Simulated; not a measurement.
# AlRu: a test of stability by relaxation and further scans, part 3 of 4

The task, for AlRu: break the symmetry and see whether a relaxation comes back.

DFT PBE, scalar-relativistic, plane waves, PAW. The steps go on from the part before.

## (6) The reference: the undisturbed cell on the scan's mesh

File input.yaml:

```yaml
crystal:
  lattice:
    - [3.0040847247, 0.0, 0.0]
    - [0.0, 3.0040847247, 0.0]
    - [0.0, 0.0, 6.0081694494]
  atoms:
    - { symbol: Al, position: [0.0, 0.0, 0.5] }
    - { symbol: Al, position: [0.0, 0.0, 0.0] }
    - { symbol: Ru, position: [0.5, 0.5, 0.25] }
    - { symbol: Ru, position: [0.5, 0.5, 0.75] }
basis:
  ecutwfc: 420
kpoints:
  mp_grid: { grid: [12, 12, 6] }
hamiltonian:
  xc: pbe
scf:
  occupations: { method: gaussian, width: 0.15 }
output:
  forces: true
  stress: true
  eigenvalues: true
  write_density: true
  write_potential: true
  elf: true
  volumetric_format: npy
```

Run with:

```
dft run input.yaml --threads 1 --pin off --max-ram 2560MiB --backend cpu --events-out ev --progress --plain --runs-dir out
```

The program printed:

```text
Warning: RAYON_NUM_THREADS=1 ignored (pool sized by the plan → 1); use --threads N
Engine: dft, x86_64-unknown-linux-gnu
Pseudopotentials: kind: paw
Pseudopotential: Al, paw, valence charge 3, recommended cutoff 420 eV (normal), Al.paw
Pseudopotential: Ru, paw, valence charge 16, recommended cutoff 420 eV (normal), Ru.paw
Functional definition: PBE
  parameter kappa = 0.804
  parameter beta = 0.06672455060314922
  exchange = pbe_x(kappa = kappa, mu = beta*pi^2/3)
  correlation = pbe_c(beta = beta)
Crystal: 4 atoms, lattice volume = 54.221 Å³
Basis set: ecut = 420 eV, 1013 PW (Γ), exchange–correlation on 48×48×90 points (8 copies of the dense FFT grid, shifted against one another)
Bands: 23, of which v1, the nominal top of the filled ones, is band 19 counted from 1 (18 counted from 0)
Symmetry: 32 space group operations
Space group: Pm-3m (ITA 221), of the structure as read, at distance tolerance 3.8e-5 Å
k-points: 112 of 864
Non-local potential: Al, projectors of the file, l = 0: 2, l = 1: 2, l = 2: 1
Non-local potential: Ru, projectors of the file, l = 0: 3, l = 1: 2, l = 2: 2, l = 3: 1
PAW form: soft (Blöchl's): semilocal exchange-correlation on the pseudo side does not see the compensation charge
PAW one-centre angular grid: Al, 110 points (default); XC on 64 Gauss nodes
PAW one-centre angular grid: Ru, 590 points (default); XC on 64 Gauss nodes
Initial density: superposition of atomic densities (neutral atoms: chi_scale 0, normalization atom), corrected by the library's trained network
Initial wavefunctions: pseudopotential atomic-orbital guess
Functional: x = pbe(κ = 0.804, μ = 0.2195149727645171), c = pbe(β = 0.06672455060314922)
SCF iter   1: F=—  HF=-12834.965281 eV  |F-HF|=—  |Δ(HF+E_count)|=         —  Δρ=4.22e-3  dr2=8.28e-3  ethr=1.77e-3  ⟨swp⟩=5.3  Hψ=10585  notcnv=0
preconditioner: auto → Kerker (q_TF=auto, 2.571 Å⁻¹)  [metal: Δε(μ)=0.020 eV  Ē_g=5.876 eV  σ=0.150 eV  W_gap=0.08  n_scr=16 (ndim 8)  ℏωp=23.7 eV  f_vac=0.000  D(μ)=2.95/eV (n_scr^D=28)]
SCF iter   2: F=—  HF=-12834.964395 eV  |F-HF|=—  |Δ(HF+E_count)|=   8.87e-4  Δρ=1.98e-3  dr2=1.58e-3  ethr=2.18e-5  ⟨swp⟩=2.2  Hψ=4576  notcnv=0
SCF iter   3: F=—  HF=-12834.964136 eV  |F-HF|=—  |Δ(HF+E_count)|=   2.59e-4  Δρ=3.19e-4  dr2=2.32e-5  ethr=4.17e-6  ⟨swp⟩=2.0  Hψ=3571  notcnv=0
SCF iter   4: F=—  HF=-12834.964109 eV  |F-HF|=—  |Δ(HF+E_count)|=   2.66e-5  Δρ=3.85e-5  dr2=5.95e-7  ethr=6.10e-8  ⟨swp⟩=2.3  Hψ=4096  notcnv=0
iter 5 did not close the SCF: its close was put off for the readings that it lacked (scf_convergence_deferred on its scf_iter line)
SCF iter   5: F=-12834.964109 eV  HF=-12834.964109 eV  |F-HF|=3.70e-8  |Δ(HF+E_count)|=   8.36e-8  Δρ=1.26e-5  dr2=7.69e-8  ethr=1.57e-9  ⟨swp⟩=1.7  Hψ=3215  notcnv=0
SCF iter   6: F=-12834.964109 eV  HF=-12834.964109 eV  |F-HF|=8.29e-10  |Δ(HF+E_count)|=   4.76e-9  Δρ=2.48e-6  dr2=2.52e-9  ethr=2.02e-10  ⟨swp⟩=5.7  Hψ=14589  notcnv=0
SCF 1 converged in 6 iterations: F = -12834.964109 eV  dr2 = 2.52e-9
SCF converged after 6 iterations
Free energy (F): -12834.964109 eV
Harris-Foulkes:  -12834.964109 eV  (|F-HF|=8.29e-10)
Internal energy: -12834.931066 eV  (E = F + TS)
E sigma→0 (E₀):  -12834.947587 eV
Entropy (-TS):   -0.033043 eV (-8.261 meV/atom)
Fermi energy:    15.860571 eV
--- Per-component energies (eV) ---
  E_band       = -248.046123
  E_kinetic    = 1085.170245
  E_local      = -3619.763276  (includes V_loc(G=0)·N_el)
  E_nonlocal   = 709.049802
  E_hartree    = 1285.957577
  E_xc         = -463.967202
  E_vxc        = -540.809765  (∫ρ·V_xc dr)
  E_paw        = -7858.310963  (= ΣΔE_a)
  E_vpaw       = -453.605601  (= ΣTr[D̂ρ^β])
  E_aug_tail   = -0.000339  (compensation charges beyond the density's cutoff)
  E_ewald      = -3973.066910
  E_smearing   = -0.033043  (= −TS)
  E_closure    = 0.000000  (closes the sum)
  Σ components = -12834.964109   (vs F -12834.964109, Δ=0.00e0)
--- Forces (eV/Å), atoms counted from 1 ---
  atom   1  Al     0.00000000     0.00000000     0.00000000
  atom   2  Al    -0.00000000     0.00000000     0.00000000
  atom   3  Ru     0.00000000     0.00000000     0.00000000
  atom   4  Ru     0.00000000     0.00000000     0.00000000
  max |Σ_I F_I| component: 4.93e-31 eV/Å
--- Stress (GPa, compression-positive) ---
       -0.104714       0.000000       0.000000
        0.000000      -0.104714       0.000000
        0.000000       0.000000      -0.104713
  P = ⅓ Tr σ = -0.1047 GPa (-1.047 kbar)
--- Band table (eV; the first three rows and the last of 112) ---
  k-point 0: bands = ["-55.9229", "-55.9081", "-26.0739", "-25.8746", "-25.8746", "-25.8746", "-25.8577", "-25.8577", "6.2856", "10.1072", "10.4122", "12.3739", "12.3739", "13.1605", "14.2949", "14.2949", "16.0439", "16.0439", "16.0439", "16.2915", "18.1201", "21.8941", "21.8941"]
  k-point 1: bands = ["-55.9219", "-55.9091", "-26.0607", "-25.8881", "-25.8735", "-25.8735", "-25.8589", "-25.8589", "6.4172", "9.2014", "11.2802", "12.4179", "12.4200", "13.0996", "14.3845", "14.3845", "15.8819", "15.8819", "16.0599", "16.2743", "18.1259", "21.2603", "22.1569"]
  k-point 2: bands = ["-55.9192", "-55.9118", "-26.0246", "-25.9249", "-25.8704", "-25.8704", "-25.8620", "-25.8620", "6.8038", "8.2390", "12.0604", "12.4975", "12.5498", "12.9405", "14.6427", "14.6427", "15.4892", "15.4892", "16.1040", "16.2278", "18.3035", "20.0289", "22.8521"]
  k-point 111: bands = ["-55.8866", "-55.8866", "-26.0382", "-26.0382", "-26.0382", "-26.0382", "-25.9346", "-25.9346", "10.5101", "10.5101", "12.2196", "12.2196", "12.2196", "12.2196", "14.5418", "14.5418", "17.4219", "17.4219", "17.7457", "17.7457", "17.7457", "17.7457", "20.3170"]
```

Run time: 13 s. Hardware: 1 thread of Intel Xeon at 2.50GHz (Skylake/Cascade Lake), shared host; peak memory 0.42 GiB.

Density in a lattice plane of the grid's cell (edges 3.00 and 6.01 Å, at 0.000 of the third edge), which holds Al.

Values in e/Å³, 12 rows by 6 columns:
```
0.10 0.18 0.24 0.22 0.24 0.18
0.22 0.24 0.25 0.26 0.25 0.24
0.20 0.22 0.26 0.28 0.26 0.22
0.22 0.24 0.25 0.26 0.25 0.24
0.10 0.18 0.24 0.22 0.24 0.18
0.06 0.11 0.22 0.20 0.22 0.11
0.10 0.18 0.24 0.22 0.24 0.18
0.22 0.24 0.25 0.26 0.25 0.24
0.20 0.22 0.26 0.28 0.26 0.22
0.22 0.24 0.25 0.26 0.25 0.24
0.10 0.18 0.24 0.22 0.24 0.18
0.06 0.10 0.22 0.20 0.22 0.10
```
Columns run along the first of these edges and rows up along the second, over one cell in 6 and 12 even steps from the bottom left corner. Atoms in the plane (fractional): Al at (0.00, 0.50), Al at (0.00, 0.00).

ELF in the same plane.

Ten even steps from ' ' (0.02) to '@' (0.49):
```
    ..**@@%%%%%%@@**..  
..::**@@@@%%%%%%@@@@**::
##%%@@@@@@%%##%%@@@@@@%%
%%%%@@%%##########%%@@%%
%%%%%%######**######%%%%
%%%%%%%%##########%%%%%%
##%%@@@@@@%%##%%@@@@@@%%
..::**@@@@%%%%%%@@@@**::
    ..**@@%%%%%%@@**..  
::    ==%%%%%%%%%%==    
    ..**@@%%%%%%@@**..  
..::**@@@@%%%%%%@@@@**::
##%%@@@@@@%%##%%@@@@@@%%
%%%%%%%%##########%%%%%%
%%%%%%######**######%%%%
%%%%@@%%##########%%@@%%
##%%@@@@@@%%##%%@@@@@@%%
..::**@@@@%%%%%%@@@@**::
    ..**@@%%%%%%@@**..  
::..  ==%%%%%%%%%%==  ..
```
Columns run along the first of these edges and rows up along the second, over one cell in 12 and 20 even steps from the bottom left corner. Atoms in the plane (fractional): Al at (0.00, 0.50), Al at (0.00, 0.00).

Both are smooth fields of the valence electrons: close to the nuclei they are not physical.

The highest ELF values outside the cores: 0.51 beside Al, off the lines to its neighbours, 1.1 Å from Al; 0.51 in the shell around Al, 1.1 Å from Al; 0.51 on the Al–Ru line, 1.0 Å from Al.

The cell is repeated 2 times, 4 atoms in all. The reference gives a free energy of -12834.9641 eV, pressure -0.10 GPa, largest force 0.000 eV/Å and gap on the mesh none (metal).

## (7) The disturbance

All atoms moved at random, sigma 0.4 Å a component, cell strained at random, sigma 0.06. Displacements in the unstrained cell, with the mean shift removed:

```
atom  ux (Å)  uy (Å)  uz (Å)
 Al1  -0.445   0.259   0.301
 Al2   0.169   0.133  -0.161
 Ru3  -0.236  -0.253  -0.010
 Ru4   0.512  -0.139  -0.130
```

Strain (xx, yy, zz, yz, xz, xy; engineering shear): (-0.0127, -0.0262, -0.0133, 0.1394, 0.0726, 0.1577).

## (8) Single point of the disturbed structure

File input.yaml:

```yaml
crystal:
  lattice:
    - [2.9659164037, 0.2369426047, 0.1089891202]
    - [0.2369426047, 2.9252701053, 0.2093573091]
    - [0.2179782404, 0.4187146182, 5.9281126397]
  atoms:
    - { symbol: Al, position: [-0.1480684838, 0.0861664416, 0.5501701131] }
    - { symbol: Al, position: [0.0562688762, 0.0442387481, -0.0268734716] }
    - { symbol: Ru, position: [0.42140464, 0.4159336497, 0.2483715014] }
    - { symbol: Ru, position: [0.6703949676, 0.4536611606, 0.728331857] }
basis:
  ecutwfc: 420
kpoints:
  mp_grid: { grid: [12, 12, 6] }
hamiltonian:
  xc: pbe
scf:
  occupations: { method: gaussian, width: 0.15 }
output:
  forces: true
  stress: true
  eigenvalues: true
  write_density: true
  write_potential: true
  elf: true
  volumetric_format: npy
```

Run with:

```
dft run input.yaml --threads 1 --pin off --max-ram 2560MiB --backend cpu --events-out ev --progress --plain --runs-dir out
```

The program printed (excerpt; [...] marks lines left out):

```text
Warning: RAYON_NUM_THREADS=1 ignored (pool sized by the plan → 1); use --threads N
[...]
[... 4 set-up lines as earlier in the session ...]
[...]
Crystal: 4 atoms, lattice volume = 50.792 Å³
[...]
  atom   1  Al    11.13684650   -19.15401911   -23.28976310
  atom   2  Al     2.64317287    -3.47068324     4.35710325
  atom   3  Ru    -0.21754256     1.04940411    -0.80830785
  atom   4  Ru   -13.56249280    21.57533687    19.74100967
[...]
--- Stress (GPa, compression-positive) ---
       29.673289     -35.146169      -9.552292
      -35.146167     111.457826      43.220276
       -9.552292      43.220286     109.444663
  P = ⅓ Tr σ = 83.5253 GPa (835.253 kbar)
--- Band table (eV; the first three rows and the last of 436) ---
[... band rows left out ...]
[...]
```

Wall time 1.7 min (1 thread of Intel Xeon at 2.50GHz (Skylake/Cascade Lake), shared host); peak memory 0.7 GiB.

Density in a lattice plane of the grid's cell (edges 2.98 and 5.95 Å, at 0.044 of the third edge), which holds Al.

Ten even steps from '0' (0.07 e/Å³) to '9' (0.61 e/Å³):
```
000122223320
100122234442
432223345665
643223456787
643223468998
643223479998
432223467544
122222443100
012222331000
012222332100
122223333211
223334444332
223456654322
223467764322
223467764322
223456654322
233444443322
223443333322
001233222221
000122222210
```
Columns run along the first of these edges and rows up along the second, over one cell in 12 and 20 even steps from the bottom left corner. Atoms in the plane (fractional): Al at (0.85, 0.55), Al at (0.06, 0.97).

ELF in the same plane.

Ten even steps from ' ' (0.01) to '@' (0.57):
```
  ..  ..++##########--  
      ::**********%%##--
**++==++****++==++##%%%%
@@@@%%##**++======++##@@
@@@@##**++++++++++**##@@
@@%%##++==++**########%%
++****++++**##%%**--::--
  ::++++++**##**::      
  ..++****####++..      
  --**##****##**::      
--##%%##******##**--::..
%%%%%%**++++++**########
####**++========++****##
**++++==----========++**
**++++======------====++
####****++==========++**
%%%%@@%%##++++++++**####
==++%%@@@@##****##%%##**
    ::**%%%%####%%%%++..
....  ..**%%####%%##::  
```
Columns run along the first of these edges and rows up along the second, over one cell in 12 and 20 even steps from the bottom left corner. Atoms in the plane (fractional): Al at (0.85, 0.55), Al at (0.06, 0.97).

Both are smooth fields of the valence electrons: close to the nuclei they are not physical.

Maxima of ELF outside the ion cores: 0.57 on the Al–Al line, 1.3 Å from Al; 0.56 beside Al, off the lines to its neighbours, 1.0 Å from Al; 0.55 on the Al–Ru line, 1.0 Å from Al.

[end of part 3 of 4]
